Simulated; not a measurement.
Runs of the program on BiTe. It takes space group R-3m (No. 166, trigonal). The conventional cell has a = 4.845 Å, b = 4.845 Å, c = 9.952 Å, α = 90.00°, β = 90.00°, γ = 120.00°. Bi (site symmetry -3m) is surrounded by 6 Te at 3.25 Å. Te (site symmetry -3m) is surrounded by 6 Bi at 3.25 Å. The cell comes from a database or a generator and needn't be the stable form of this composition.

```tsv
task	level	cell	points for each segment of the path	gap on the mesh (eV)	pressure (GPa)	relaxed volume (Å³/atom)
band structure	LDA	as given	14	none	-3.4	-
relaxation of cell and atoms	RPBE+D3(BJ)	relaxed	-	none	0.0	(a)
relaxation of cell and atoms	PBEsol+D4	relaxed	-	none	0.0	30.86
relaxation of cell and atoms	PBEsol+D3(BJ)	relaxed	-	none	0.0	30.12
```

Alike in all rows: potentials or basis built-in PAW; no spin polarisation; k mesh 7 × 7 × 7; cutoff (eV) 420; smearing fermi-dirac 0.05 eV.

Fill in the values left out.

(a) 21.81.

Caveats: spin-orbit coupling is left out, which moves the levels of the heavy elements; the PAW data sets come from PBE, with cores solved anew for the run's functional, which leaves a small shift of forces and pressure; the plane-wave basis is chosen anew once the cell has moved, so the energies of steps on either side of that aren't comparable (some runs); pairwise dispersion overbinds metals, which lowers pressure and volume (some runs); the volume moved by over 15 % (some runs).

A k mesh can miss the band edges, and the runs leave out spin-orbit coupling on Bi, Te.

A gap of «none» marks a metal or a gap under the smearing width.

Runs at the PBE level aren't shown here.

Wall-clock times with 2 atoms in the input: LDA band structure, 12 s; PBEsol+D3(BJ) cell relaxation, 26 s; PBEsol+D4 cell relaxation, 29 s; RPBE+D3(BJ) cell relaxation, 55 s. They ran on 2 threads of Intel Xeon at 2.5 GHz (Skylake/Cascade Lake). Launch command: `dft run input.yaml --threads 2 --pin off --max-ram 5632MiB --backend cpu --events-out ev --progress --plain --runs-dir out`. This isn't a like-for-like benchmark. The hosts were shared, so the times are rough. The program was a development build.
